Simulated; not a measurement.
**Ge2− (sextet): one geometry, many settings**

What do other methods and options give for Ge2− (sextet) at this geometry, and how long do they take?

Program: an electronic-structure code, Gaussian basis. Level of theory: the settings change from run to run. These are calculated values, not measurements.

20 further runs of the same task are left out: 11 that didn't finish, 9 set aside as unsound or not needed. Runs told in other sessions of the task aren't counted.

### 1 The geometry

The geometry is a PBE0/def2-TZVPD stationary point (not a proven minimum) of the parent state, kept for this charge and spin. No spin-orbit coupling is included. The filled d shell of Ge may be among the frozen orbitals whatever the setting's name suggests.

2 atoms, charge -1, spin multiplicity 6.

Atoms are counted from 1 here; the program's logs count them from 0.

Bond lengths: Ge1–Ge2 2.526 Å.

### 2 CCSD on ROHF/STO-3G

Contents of in.yaml:

```yaml
crystal:
  periodic: [false, false, false]
  atoms:
    - {symbol: Ge, position_ang: [0.000000, 0.000000, 0.000000]}
    - {symbol: Ge, position_ang: [0.000000, 0.000000, 2.525800]}
basis:
  gaussian: {orbitals: STO-3G}
total_charge: -1
magnetization: {spin_polarized: false, initial_magnetization: 5}
correlation: {method: ccsd, electrons: outside_noble_gas}
accuracy: high
scf: {lower_state_search: full}
output: {forces: true}
```

On the command line:

```sh
dft run in.yaml --threads 1 --pin off --events-out ev --progress --plain --max-ram 2393MiB
```

Output (excerpt; [...] marks lines left out):

```text
Functional definition: HF
  name "HF"
  cite "Fock, Z. Phys. 61, 126 (1930) doi:10.1007/BF01340294"
  parent pbe
[...]
433 factors; integrals over basis functions are off by at most 7.9e-9 eV
[...]
mean field -111653.48925180 eV, -4103.1900485504 hartree, gradient 3.2e-9 eV, S^2 8.750000; 4 other end points of the search recorded, 0 dependent functions left out
28 core orbitals not correlated, not the lowest: weight in the atoms' cores, before any rotation towards them, 0.851 or more for the frozen orbitals, at most 0.148 for the correlated occupied ones
reference -111653.48925180 eV, -4103.1900485504 hartree; 7, 2 occupied and 1, 6 virtual orbitals, 433 factors
second order -0.29509545 eV of doubles, -0.00380779 eV of singles
cycle   1  -0.41228545 eV  change   -1.1e-1 eV  update   4.1e-2
[...]
cycle  18  -0.50859788 eV  change  -2.2e-10 eV  update  5.2e-10
[...]
Total energy: -111653.99784968 eV, -4103.2087391777 hartree
Atom 0 at     0.000000     0.000000     0.000000 Å, force    -0.000000     0.000000    -0.555150 eV/Å
Atom 1 at     0.000000     0.000000     2.525800 Å, force     0.000000    -0.000000     0.555150 eV/Å
Dipole moment:    -0.000000    -0.000000    -0.000000 e Å
```

It took 4.1 s on 1 thread of Intel Xeon Platinum 8259CL at 2.50GHz, shared host.

From the report: correlation -0.5086 eV; T1 0.010; largest double amplitude 0.12.

### 3 BCCD on UHF/def2-SVP

Contents of in.yaml:

```yaml
crystal:
  periodic: [false, false, false]
  atoms:
    - {symbol: Ge, position_ang: [0.000000, 0.000000, 0.000000]}
    - {symbol: Ge, position_ang: [0.000000, 0.000000, 2.525800]}
basis:
  gaussian: {orbitals: def2-SVP}
total_charge: -1
magnetization: {spin_polarized: true, initial_magnetization: 5}
correlation: {method: bccd, electrons: outside_noble_gas}
scf: {lower_state_search: light}
```

Same command.

Output (excerpt; [...] marks lines left out):

```text
Functional definition: HF
  name "HF"
  cite "Fock, Z. Phys. 61, 126 (1930) doi:10.1007/BF01340294"
  parent pbe
[...]
629 factors; integrals over basis functions are off by at most 6.9e-4 eV
[...]
mean field -112931.81633915 eV, -4150.1677025293 hartree, gradient 4.8e-6 eV, S^2 8.757714; 1 other end points of the search recorded, 0 dependent functions left out
determinant -112931.81633915 eV, -4150.1677025293 hartree, with singles and doubles -112935.44310912 eV, -4150.3009838674 hartree
determinant -112928.58519713 eV, -4150.0489602501 hartree, with singles and doubles -112932.40523490 eV, -4150.1893440491 hartree
28 core orbitals not correlated: weight in the atoms' cores, before any rotation towards them, 1.000 or more for the frozen orbitals, at most 0.000 for the correlated occupied ones
reference -112931.81633915 eV, -4150.1677025293 hartree; 7, 2 occupied and 29, 34 virtual orbitals, 629 factors
second order -2.93343881 eV of doubles, -0.00000000 eV of singles
cycle   1  -3.62501687 eV  change    1.8e-3 eV  update   1.7e-3
[...]
cycle   6  -3.62448716 eV  change   -6.3e-7 eV  update   3.6e-6
Total energy: -112935.44082631 eV, -4150.3008999758 hartree
```

Wall time 5.5 s (1 thread of Intel Xeon Platinum 8259CL at 2.50GHz, shared host).

From the report: ⟨S²⟩ of the determinant 8.758 (pure sextet: 8.75); correlation -3.6245 eV; largest double amplitude 0.08.

### 4 BCCD on UHF/6-31G

Edit in.yaml of step 3 so:

```diff
@@ -6,6 +6,7 @@
 basis:
-  gaussian: {orbitals: def2-SVP}
+  gaussian: {orbitals: 6-31G}
 total_charge: -1
 magnetization: {spin_polarized: true, initial_magnetization: 5}
+hamiltonian: {pseudopotentials: {relativity: none}}
 correlation: {method: bccd, electrons: outside_noble_gas}
-scf: {lower_state_search: light}
+accuracy: high
```

Launched as before.

Output (excerpt; [...] marks lines left out):

```text
Functional definition: HF
  name "HF"
  cite "Fock, Z. Phys. 61, 126 (1930) doi:10.1007/BF01340294"
  parent pbe
[...]
825 factors; integrals over basis functions are off by at most 3.7e-9 eV
[...]
mean field -112928.11075464 eV, -4150.0315248102 hartree, gradient 3.2e-8 eV, S^2 8.759441; 1 other end points of the search recorded, 0 dependent functions left out
determinant -112928.11075464 eV, -4150.0315248102 hartree, with singles and doubles -112929.65985066 eV, -4150.0884530390 hartree
determinant -112925.26845747 eV, -4149.9270723158 hartree, with singles and doubles -112927.18399541 eV, -4149.9974670367 hartree
28 core orbitals not correlated: weight in the atoms' cores, before any rotation towards them, 0.999 or more for the frozen orbitals, at most 0.000 for the correlated occupied ones
reference -112928.11075464 eV, -4150.0315248102 hartree; 7, 2 occupied and 23, 28 virtual orbitals, 825 factors
second order -1.15006481 eV of doubles, -0.00000000 eV of singles
cycle   1  -1.55390393 eV  change   -2.0e-1 eV  update   1.4e-2
[...]
cycle  18  -1.55894612 eV  change   7.0e-11 eV  update  5.4e-10
Total energy: -112929.66970075 eV, -4150.0888150233 hartree
```

Run time: 6 s. Hardware: 1 thread of Intel Xeon Platinum 8259CL at 2.50GHz, shared host.

From the report: ⟨S²⟩ of the determinant 8.759 (pure sextet: 8.75); correlation -1.5589 eV; largest double amplitude 0.09.

### 5 CCSDT(Q)/B on UHF/6-31G

Edit in.yaml of step 4 so:

```diff
@@ -9,4 +9,2 @@
 magnetization: {spin_polarized: true, initial_magnetization: 5}
-hamiltonian: {pseudopotentials: {relativity: none}}
-correlation: {method: bccd, electrons: outside_noble_gas}
-accuracy: high
+correlation: {method: ccsdt_q_b, electrons: outside_noble_gas}
```

The command is unchanged.

Output (excerpt; [...] marks lines left out):

```text
Functional definition: HF
  name "HF"
  cite "Fock, Z. Phys. 61, 126 (1930) doi:10.1007/BF01340294"
  parent pbe
[...]
844 factors; integrals over basis functions are off by at most 4.6e-8 eV
[...]
mean field -112928.11075453 eV, -4150.0315248064 hartree, gradient 3.0e-6 eV, S^2 8.759441; 1 other end points of the search recorded, 0 dependent functions left out
determinant -112928.11075453 eV, -4150.0315248064 hartree, with singles and doubles -112929.65985054 eV, -4150.0884530346 hartree
determinant -112925.26845727 eV, -4149.9270723086 hartree, with singles and doubles -112927.18399520 eV, -4149.9974670291 hartree
28 core orbitals not correlated: weight in the atoms' cores, before any rotation towards them, 0.999 or more for the frozen orbitals, at most 0.000 for the correlated occupied ones
reference -112928.11075453 eV, -4150.0315248064 hartree; 7, 2 occupied and 23, 28 virtual orbitals, 844 factors
second order -1.15006484 eV of doubles, -0.00000000 eV of singles
cycle   1  -1.42132036 eV  change   -2.7e-1 eV  update   5.7e-2
[...]
cycle  13  -1.60010991 eV  change    3.5e-7 eV  update   4.3e-7
perturbative correction -0.00086847 eV, -0.0000319156 hartree
Total energy: -112929.71173291 eV, -4150.0903596767 hartree
```

Wall time 13 s (1 thread of Intel Xeon Platinum 8259CL at 2.50GHz, shared host).

From the report: ⟨S²⟩ of the determinant 8.759 (pure sextet: 8.75); correlation -1.6010 eV; T1 0.011; largest double amplitude 0.09.

### 6 BCCD(T) on ROHF/aug-cc-pVDZ

Contents of in.yaml:

```yaml
crystal:
  periodic: [false, false, false]
  atoms:
    - {symbol: Ge, position_ang: [0.000000, 0.000000, 0.000000]}
    - {symbol: Ge, position_ang: [0.000000, 0.000000, 2.525800]}
basis:
  gaussian: {orbitals: aug-cc-pVDZ}
total_charge: -1
magnetization: {spin_polarized: false, initial_magnetization: 5}
correlation: {method: bccd_t, electrons: outside_noble_gas, diis_vectors: 4}
output: {forces: true}
```

The command is unchanged.

Output (excerpt; [...] marks lines left out):

```text
Functional definition: HF
  name "HF"
  cite "Fock, Z. Phys. 61, 126 (1930) doi:10.1007/BF01340294"
  parent pbe
[...]
823 factors; integrals over basis functions are off by at most 6.1e-4 eV
[...]
mean field -112944.71066213 eV, -4150.6415601589 hartree, gradient 6.6e-7 eV, S^2 8.750000; 9 other end points of the search recorded, 0 dependent functions left out
determinant -112944.71066213 eV, -4150.6415601589 hartree, with singles and doubles -112948.56659874 eV, -4150.7832632156 hartree
determinant -112942.89014079 eV, -4150.5746572336 hartree, with singles and doubles -112946.88219601 eV, -4150.7213625570 hartree
determinant -112942.05679390 eV, -4150.5440323003 hartree, with singles and doubles -112946.15690222 eV, -4150.6947085019 hartree
determinant -112941.93570046 eV, -4150.5395821984 hartree, with singles and doubles -112945.83449461 eV, -4150.6828602408 hartree
[...]
determinant -112941.29034257 eV, -4150.5158657334 hartree, with singles and doubles -112945.21183887 eV, -4150.6599780642 hartree
28 core orbitals not correlated: weight in the atoms' cores, before any rotation towards them, 1.000 or more for the frozen orbitals, at most 0.000 for the correlated occupied ones
reference -112944.71066213 eV, -4150.6415601589 hartree; 7, 2 occupied and 37, 42 virtual orbitals, 823 factors
second order -3.12626077 eV of doubles, -0.03566269 eV of singles
cycle   1  -3.85474991 eV  change    1.2e-3 eV  update   2.2e-3
[...]
cycle   9  -3.85381882 eV  change   -3.9e-8 eV  update   4.2e-7
perturbative correction -0.13919559 eV, -0.0051153436 hartree
[...]
Total energy: -112948.70367655 eV, -4150.7883007320 hartree
Atom 0 at     0.000000     0.000000     0.000000 Å, force    -0.000000     0.000000    -1.839971 eV/Å
Atom 1 at     0.000000     0.000000     2.525800 Å, force     0.000000     0.000000     1.839971 eV/Å
Dipole moment:    -0.000000    -0.000000    -0.000000 e Å
```

It took 39 s on 1 thread of Intel Xeon Platinum 8259CL at 2.50GHz, shared host; peak memory 0.32 GiB.

From the report: correlation -3.9930 eV; largest double amplitude 0.04.

### 7 The runs in one table

```
                      level         correlated  functions   energy (eV)   time
        CCSD on ROHF/STO-3G  outside noble gas         36  -111653.9978  4.1 s
       BCCD on UHF/def2-SVP  outside noble gas         64  -112935.4408  5.5 s
          BCCD on UHF/6-31G  outside noble gas         58  -112929.6697    6 s
    CCSDT(Q)/B on UHF/6-31G  outside noble gas         58  -112929.7117   13 s
BCCD(T) on ROHF/aug-cc-pVDZ  outside noble gas         72  -112948.7037   39 s
```

### 8 What came out

| quantity | value |
| --- | --- |
| runs | 5 |
| quickest | CCSD on ROHF/STO-3G, 4.1 s |
| slowest | BCCD(T) on ROHF/aug-cc-pVDZ, 39 s |

**Reading.** Total energies in different bases, with other cores or another treatment of relativity can't be set against each other. «valence» and «outside noble gas» are the program's key words; the logs give how many orbitals each freezes, and for Ga to Kr the 3d shell needn't follow the word's plain sense. BCCD(T) on ROHF/aug-cc-pVDZ took 9 times as long as CCSD on ROHF/STO-3G; the jobs differ in more than the method.
